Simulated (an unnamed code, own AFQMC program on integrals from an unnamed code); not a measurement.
**Ge2H2 (triplet): quantum Monte Carlo beside coupled cluster at angle Ge2–Ge1–H3 = 104.5°, cc-pVDZ**

How near does AFQMC come to the top of the ladder for Ge2H2 (triplet)?

Computed with the unnamed code, Gaussian basis, and an in-house AFQMC program on its integrals; all values are calculated. Level: cc-pVDZ, frozen cores.

To be run: PBE (unrestricted); r2SCAN (unrestricted); PBE0 (unrestricted); B3LYP (unrestricted); wB97M-V (unrestricted); B2PLYP (unrestricted); CCSD(T) on UHF; CCSDT(Q) on UHF; Phaseless AFQMC, CISD trial on UHF.

2 further runs of the same task are left out: 2 that didn't finish.

## 1. The geometry

The geometry derives from a PBE0/def2-TZVP stationary point (not a proven minimum). One angle is set to the value named; bond lengths are kept. No spin-orbit coupling is included. The filled d shell of Ge may be among the frozen orbitals whatever the setting's name suggests; the logs give the count.

4 atoms, charge 0, spin multiplicity 3.

Atoms are counted from 1 here; the program's logs count them from 0.

Bond lengths: Ge1–Ge2 2.407 Å, Ge1–H3 1.581 Å, Ge2–H4 1.581 Å. Angles: Ge2–Ge1–H3 104.5°, Ge1–Ge2–H4 103.7°.

## 2. PBE (unrestricted)

File in.yaml:

```yaml
crystal:
  periodic: [false, false, false]
  atoms:
    - {symbol: Ge, position_ang: [0.000000, -0.053659, 1.201982]}
    - {symbol: Ge, position_ang: [0.000000, 0.053749, -1.202285]}
    - {symbol: H, position_ang: [0.000000, 1.457920, 1.665790]}
    - {symbol: H, position_ang: [0.000000, -1.464447, -1.643947]}
basis:
  gaussian: {orbitals: cc-pVDZ}
magnetization: {spin_polarized: true, initial_magnetization: 2}
hamiltonian: {xc: {name: PBE}}
output: {orbitals: {seedname: orbitals}}
```

Command:

```
$ dft run in.yaml --threads 1 --pin off --events-out ev --progress --plain --max-ram 1382MiB
```

The log of the run:

```text
Functional definition: PBE
  name "PBE"
  cite "Perdew, Burke & Ernzerhof, Phys. Rev. Lett. 77, 3865 (1996) doi:10.1103/PhysRevLett.77.3865"
  parent pbe
  parameter kappa = 0.804
  parameter beta = 0.06672455060314922
  exchange = pbe_x(kappa = kappa, mu = beta*pi^2/3)
  correlation = pbe_c(beta = beta)
742 factors; integrals over basis functions are off by at most 1.1e-3 eV
mean field evaluation 1: about -113047.5768 eV, gradient 8.8e0 eV
mean field evaluation 2: about -113047.9318 eV, gradient 5.3e0 eV
mean field evaluation 4: about -113048.1898 eV, gradient 3.9e-1 eV
mean field evaluation 8: about -113048.1845 eV, gradient 7.0e-3 eV
mean field evaluation 16: about -113046.2381 eV, gradient 2.5e0 eV
mean field -113048.18451610 eV, -4154.4441541550 hartree, gradient 5.2e-5 eV, S^2 2.003322; 0 other end points of the search recorded, 0 dependent functions left out
reference -113048.18454803 eV, -4154.4441553283 hartree; 34, 32 occupied and 30, 32 virtual orbitals, 742 factors
Total energy: -113048.18454803 eV, -4154.4441553283 hartree
```

Run time: 2.1 s. Hardware: 1 thread of Arm Neoverse V2, shared host.

From the report: ⟨S²⟩ of the determinant 2.003 (pure triplet: 2.00).

## 3. r2SCAN (unrestricted)

Edit in.yaml of step 2 so:

```diff
@@ -10,3 +10,2 @@
 magnetization: {spin_polarized: true, initial_magnetization: 2}
-hamiltonian: {xc: {name: PBE}}
-output: {orbitals: {seedname: orbitals}}
+hamiltonian: {xc: {name: r2SCAN}}
```

Same command.

The log of the run:

```text
Functional definition: r2SCAN
  name "r2SCAN"
  cite "Furness, Kaplan, Ning, Perdew & Sun, J. Phys. Chem. Lett. 11, 8208 (2020) doi:10.1021/acs.jpclett.0c02405"
  cite "Furness, Kaplan, Ning, Perdew & Sun, J. Phys. Chem. Lett. 11, 9248 (2020) doi:10.1021/acs.jpclett.0c03077"
  parent r2scan
  parameter k0 = 0.174
  parameter k1 = 0.065
  parameter a1 = 4.9479
  exchange = r2scan_x(k0 = k0, k1 = k1, a1 = a1)
  correlation = r2scan_c
742 factors; integrals over basis functions are off by at most 1.1e-3 eV
mean field evaluation 1: about -113064.2511 eV, gradient 7.0e0 eV
mean field evaluation 2: about -113064.5441 eV, gradient 3.5e0 eV
mean field evaluation 4: about -113064.6568 eV, gradient 3.0e-1 eV
mean field evaluation 8: about -113064.6563 eV, gradient 9.2e-3 eV
mean field evaluation 16: about -113063.4813 eV, gradient 5.0e0 eV
mean field -113064.65630349 eV, -4155.0494811765 hartree, gradient 8.3e-5 eV, S^2 2.010024; 1 other end points of the search recorded, 0 dependent functions left out
reference -113064.65631407 eV, -4155.0494815655 hartree; 34, 32 occupied and 30, 32 virtual orbitals, 742 factors
Total energy: -113064.65631407 eV, -4155.0494815655 hartree
```

It took 5.5 s on 1 thread of Arm Neoverse V2, shared host.

From the report: ⟨S²⟩ of the determinant 2.010 (pure triplet: 2.00).

## 4. PBE0 (unrestricted)

Edit in.yaml of step 3 so:

```diff
@@ -10,2 +10,3 @@
 magnetization: {spin_polarized: true, initial_magnetization: 2}
-hamiltonian: {xc: {name: r2SCAN}}
+hamiltonian: {xc: {name: PBE0}}
+output: {orbitals: {seedname: orbitals}}
```

Same command.

The log of the run:

```text
Functional definition: PBE0
  name "PBE0"
  cite "Adamo & Barone, J. Chem. Phys. 110, 6158 (1999) doi:10.1063/1.478522"
  cite "Perdew, Burke & Ernzerhof, Phys. Rev. Lett. 77, 3865 (1996) doi:10.1103/PhysRevLett.77.3865"
  parent pbe
  parameter a = 0.25
  parameter kappa = 0.804
  parameter beta = 0.06672455060314922
  exchange = (1 - a)*pbe_x(kappa = kappa, mu = beta*pi^2/3) + a*exact_x
  correlation = pbe_c(beta = beta)
742 factors; integrals over basis functions are off by at most 1.1e-3 eV
mean field evaluation 1: about -113050.7256 eV, gradient 5.7e0 eV
mean field evaluation 2: about -113050.9700 eV, gradient 2.1e0 eV
mean field evaluation 4: about -113051.0122 eV, gradient 3.9e-1 eV
mean field evaluation 8: about -113051.0242 eV, gradient 4.9e-2 eV
mean field evaluation 16: about -113051.0243 eV, gradient 5.0e-5 eV
mean field -113051.02426163 eV, -4154.5485128785 hartree, gradient 5.0e-5 eV, S^2 2.008210; 2 other end points of the search recorded, 0 dependent functions left out
reference -113051.02428567 eV, -4154.5485137617 hartree; 34, 32 occupied and 30, 32 virtual orbitals, 742 factors
Total energy: -113051.02428567 eV, -4154.5485137617 hartree
```

It took 3.4 s on 1 thread of Arm Neoverse V2, shared host.

From the report: ⟨S²⟩ of the determinant 2.008 (pure triplet: 2.00).

## 5. B3LYP (unrestricted)

Edit in.yaml of step 4 so:

```diff
@@ -10,3 +10,2 @@
 magnetization: {spin_polarized: true, initial_magnetization: 2}
-hamiltonian: {xc: {name: PBE0}}
-output: {orbitals: {seedname: orbitals}}
+hamiltonian: {xc: {name: B3LYP}}
```

Same command.

The log of the run:

```text
Functional definition: B3LYP
  name "B3LYP"
  cite "Stephens, Devlin, Chabalowski & Frisch, J. Phys. Chem. 98, 11623 (1994) doi:10.1021/j100096a001"
  cite "Becke, Phys. Rev. A 38, 3098 (1988) doi:10.1103/PhysRevA.38.3098"
  cite "Lee, Yang & Parr, Phys. Rev. B 37, 785 (1988) doi:10.1103/PhysRevB.37.785"
  cite "Vosko, Wilk & Nusair, Can. J. Phys. 58, 1200 (1980) doi:10.1139/p80-159"
  parameter a0 = 0.2
  parameter ax = 0.72
  parameter ac = 0.81
  exchange = (1 - a0 - ax)*slater_x + ax*b88_x + a0*exact_x
  correlation = (1 - ac)*vwn_rpa_c + ac*lyp_c
742 factors; integrals over basis functions are off by at most 1.1e-3 eV
mean field evaluation 1: about -113067.5730 eV, gradient 6.7e0 eV
mean field evaluation 2: about -113067.8809 eV, gradient 2.7e0 eV
mean field evaluation 4: about -113067.9496 eV, gradient 4.2e-1 eV
mean field evaluation 8: about -113067.9581 eV, gradient 6.3e-2 eV
mean field evaluation 16: about -113067.9582 eV, gradient 7.0e-5 eV
mean field -113067.95816416 eV, -4155.1708223180 hartree, gradient 7.0e-5 eV, S^2 2.004988; 0 other end points of the search recorded, 0 dependent functions left out
reference -113067.95837662 eV, -4155.1708301261 hartree; 34, 32 occupied and 30, 32 virtual orbitals, 742 factors
Total energy: -113067.95837662 eV, -4155.1708301261 hartree
```

It took 3 s on 1 thread of Arm Neoverse V2, shared host.

From the report: ⟨S²⟩ of the determinant 2.005 (pure triplet: 2.00).

## 6. wB97M-V (unrestricted)

Edit in.yaml of step 5 so:

```diff
@@ -10,2 +10,3 @@
 magnetization: {spin_polarized: true, initial_magnetization: 2}
-hamiltonian: {xc: {name: B3LYP}}
+hamiltonian: {xc: {name: wB97M-V}}
+output: {orbitals: {seedname: orbitals}}
```

The command is unchanged.

The log of the run:

```text
Functional definition: wB97M-V
  name "wB97M-V"
  cite "Mardirossian & Head-Gordon, J. Chem. Phys. 144, 214110 (2016) doi:10.1063/1.4952647"
  cite "Becke, J. Chem. Phys. 107, 8554 (1997) doi:10.1063/1.475007"
  cite "Vydrov & Van Voorhis, J. Chem. Phys. 133, 244103 (2010) doi:10.1063/1.3521275"
  # Of w^i u^j: cxij and so on, Table III.
  parameter omega = 0.3/bohr
  parameter cx = 0.15
  parameter cx01 = 1.007
  parameter cx10 = 0.259
  parameter css00 = 0.443
  parameter css04 = -1.437
  parameter css10 = -4.535
  parameter css20 = -3.390
  parameter css43 = 4.278
  parameter cos00 = 1.000
  parameter cos10 = 1.358
  parameter cos20 = 2.924
  parameter cos21 = -8.812
  parameter cos60 = -1.390
  parameter cos61 = 9.142
  parameter b = 6.0
  parameter c = 0.01
  gx(w, u) = 1 - cx + cx01*u + cx10*w
  gss(w, u) = css00 + css04*u^4 + css10*w + css20*w^2 + css43*w^4*u^3
  gos(w, u) = cos00 + cos10*w + (cos20 + cos21*u)*w^2 + (cos60 + cos61*u)*w^6
  exchange = spin_sum(e_x_unif_sr(omega)*gx(b97_w, b97_u_x)) + cx*exact_x_sr(omega) + exact_x_lr(omega)
  correlation = spin_sum(e_c_pw_mod_same_spin*gss(b97_w, b97_u_same))
      + integral(e_c_pw_mod_opposite_spin*gos(b97_w_opposite, b97_u_opposite)) + vv10(b, c)
742 factors; integrals over basis functions are off by at most 1.1e-3 eV
201 factors; integrals over basis functions are off by at most 4.3e-6 eV
mean field evaluation 1: about -113058.4701 eV, gradient 5.1e0 eV
mean field evaluation 2: about -113058.7175 eV, gradient 1.6e0 eV
mean field evaluation 4: about -113058.7424 eV, gradient 5.7e-1 eV
mean field evaluation 8: about -113058.7571 eV, gradient 6.1e-2 eV
mean field evaluation 16: about -113058.7572 eV, gradient 8.0e-4 eV
mean field -113058.75723631 eV, -4154.8326944562 hartree, gradient 5.6e-5 eV, S^2 2.011537; 3 other end points of the search recorded, 0 dependent functions left out
reference -113058.75726968 eV, -4154.8326956826 hartree; 34, 32 occupied and 30, 32 virtual orbitals, 742 factors
Total energy: -113058.75726968 eV, -4154.8326956826 hartree
```

Run time: 17 s. Hardware: 1 thread of Arm Neoverse V2, shared host; peak memory 0.31 GiB.

From the report: ⟨S²⟩ of the determinant 2.012 (pure triplet: 2.00).

## 7. B2PLYP (unrestricted)

Edit in.yaml of step 6 so:

```diff
@@ -10,3 +10,3 @@
 magnetization: {spin_polarized: true, initial_magnetization: 2}
-hamiltonian: {xc: {name: wB97M-V}}
-output: {orbitals: {seedname: orbitals}}
+hamiltonian: {xc: {name: B2PLYP}}
+correlation: {electrons: outside_noble_gas}
```

Same command.

The log of the run:

```text
Functional definition: B2PLYP
  name "B2PLYP"
  cite "Grimme, J. Chem. Phys. 124, 034108 (2006) doi:10.1063/1.2148954"
  cite "Becke, Phys. Rev. A 38, 3098 (1988) doi:10.1103/PhysRevA.38.3098"
  cite "Lee, Yang & Parr, Phys. Rev. B 37, 785 (1988) doi:10.1103/PhysRevB.37.785"
  parameter a = 0.53
  parameter c = 0.27
  exchange = (1 - a)*b88_x + a*exact_x
  correlation = (1 - c)*lyp_c + c*(mp2_os + mp2_ss)
742 factors; integrals over basis functions are off by at most 1.1e-3 eV
mean field evaluation 1: about -113040.7630 eV, gradient 4.7e0 eV
mean field evaluation 2: about -113040.7621 eV, gradient 4.7e0 eV
mean field evaluation 4: about -113041.0206 eV, gradient 4.4e-1 eV
mean field evaluation 8: about -113041.0244 eV, gradient 1.8e-2 eV
mean field evaluation 16: about -113041.0244 eV, gradient 1.8e-4 eV
mean field evaluation 32: about -113040.0136 eV, gradient 3.6e0 eV
mean field -113041.02442326 eV, -4154.1810255966 hartree, gradient 1.5e-6 eV, S^2 2.015254; 4 other end points of the search recorded, 0 dependent functions left out
28 core orbitals not correlated: weight in the atoms' cores, before any rotation towards them, 0.999 or more for the frozen orbitals, at most 0.001 for the correlated occupied ones
reference -113041.02455892 eV, -4154.1810305818 hartree; 6, 4 occupied and 30, 32 virtual orbitals, 742 factors
second order -5.17661161 eV of doubles, -0.00000000 eV of singles
Total energy: -113042.42224405 eV, -4154.2323945631 hartree
```

Run time: 4.8 s. Hardware: 1 thread of Arm Neoverse V2, shared host.

From the report: ⟨S²⟩ of the determinant 2.015 (pure triplet: 2.00).

(Continued in part 2 of 2.)
